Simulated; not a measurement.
input.yaml

```yaml
crystal:
  lattice:
    - [5.382786, 0.0, 0.0]
    - [0.0, 7.612409, 0.0]
    - [0.0, 0.0, 16.03709]
  atoms:
    - { symbol: W, position: [0.0, 0.0, 0.0623555] }
    - { symbol: O, position: [0.0, 0.25, 0.0623555] }
    - { symbol: O, position: [0.75, 0.0, 0.146267] }
    - { symbol: O, position: [0.25, 0.0, 0.146267] }
    - { symbol: W, position: [0.5, 0.0, 0.2301785] }
    - { symbol: O, position: [0.5, 0.25, 0.2301785] }
    - { symbol: O, position: [0.25, 0.0, 0.31409] }
    - { symbol: O, position: [0.75, 0.0, 0.31409] }
    - { symbol: W, position: [0.0, 0.5, 0.0623555] }
    - { symbol: O, position: [0.0, 0.75, 0.0623555] }
    - { symbol: O, position: [0.75, 0.5, 0.146267] }
    - { symbol: O, position: [0.25, 0.5, 0.146267] }
    - { symbol: W, position: [0.5, 0.5, 0.2301785] }
    - { symbol: O, position: [0.5, 0.75, 0.2301785] }
    - { symbol: O, position: [0.25, 0.5, 0.31409] }
    - { symbol: O, position: [0.75, 0.5, 0.31409] }
    - { symbol: Si, position: [0.7526296, 0.4979077, 0.4275769] }
    - { symbol: H, position: [0.9636051, 0.4438094, 0.484071] }
    - { symbol: H, position: [0.5416541, 0.552006, 0.484071] }
basis:
  ecutwfc: 420.0
kpoints:
  mp_grid: { grid: [2, 2, 1] }
hamiltonian:
  xc: pbe
  dispersion: d3bj
  pseudopotentials: { kind: paw, paw: { folder: soft_1 } }
scf:
  occupations: { method: fermi_dirac, width: 0.05 }
  lower_state_search: "off"
relax:
  f_tol: 0.03
  max_steps: 60
  adjacent_minimum: "off"
  constraints: [{ sites: [0, 1, 8, 9] }]
```

Command:

```bash
$ dft run input.yaml --threads 2 --pin off --max-ram 5120MiB --backend cpu --events-out ev --progress --plain --runs-dir out
```

Hardware: 2 threads of Arm Neoverse V1, on a shared host.

Q: Roughly how long does this run take, and how much memory?

A: 5.3 min, with a peak of 1 GiB, for 50 ionic steps.
